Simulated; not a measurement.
Here is a calculation.

The input input.yaml:

```yaml
crystal:
  lattice:
    - [1.654122, -2.341613, 0.0]
    - [1.654122, 2.341613, 0.0]
    - [0.0, 0.0, 4.162423]
  atoms:
    - { symbol: Ta, position: [0.5, 0.5, 0.5] }
    - { symbol: Ru, position: [0.0, 0.0, 0.0] }
hamiltonian:
  xc: pbe
  pseudopotentials: { kind: paw }
  dispersion: d4
kpoints:
  mp_grid: { grid: [10, 10, 7] }
scf:
  occupations: { method: fermi_dirac, width: 0.05 }
output:
  forces: true
  stress: true
  eigenvalues: true
relax:
  f_tol: 0.01
  max_steps: 40
  cell: { stress_tol: 0.05 }
```

Potentials or basis: built-in PAW.

Run with:

```console
$ dft run input.yaml --threads 2 --pin off --max-ram 5632MiB --backend cpu --events-out ev --progress --plain --runs-dir out
```

Question: Predict the relaxed volume.

Answer: 15.75 Å³/atom.

Question: Predict the band gap on the k mesh.

Answer: None (metal or under the smearing width).

Question: Estimate the space group after relaxing (to 0.05 Å).

Answer: P4/mmm (No. 123).

Question: Predict the relaxed cell.

Answer: a = 3.033 Å, b = 3.033 Å, c = 3.424 Å, α = 90.00°, β = 90.00°, γ = 90.01°.

Final structure:
```xyz
2
Lattice="2.1446 -2.1451 0.0000 2.1446 2.1451 0.0000 0.0000 0.0000 3.4236" Properties=species:S:1:pos:R:3 pbc="T T T"
Ta    2.1446    0.0000    1.7118
Ru    0.0000    0.0000    0.0000
```

Caveat: pairwise dispersion overbinds metals, which lowers pressure and volume. The run has no spin-orbit coupling, so splittings on Ta are missing.

The PBE+D4 cell relaxation behind this (2 atoms in its input) took 46 s on 2 threads of Arm Neoverse V1, with a peak memory of 0.37 GiB. The host was shared, so the time is rough. The program was a development build.
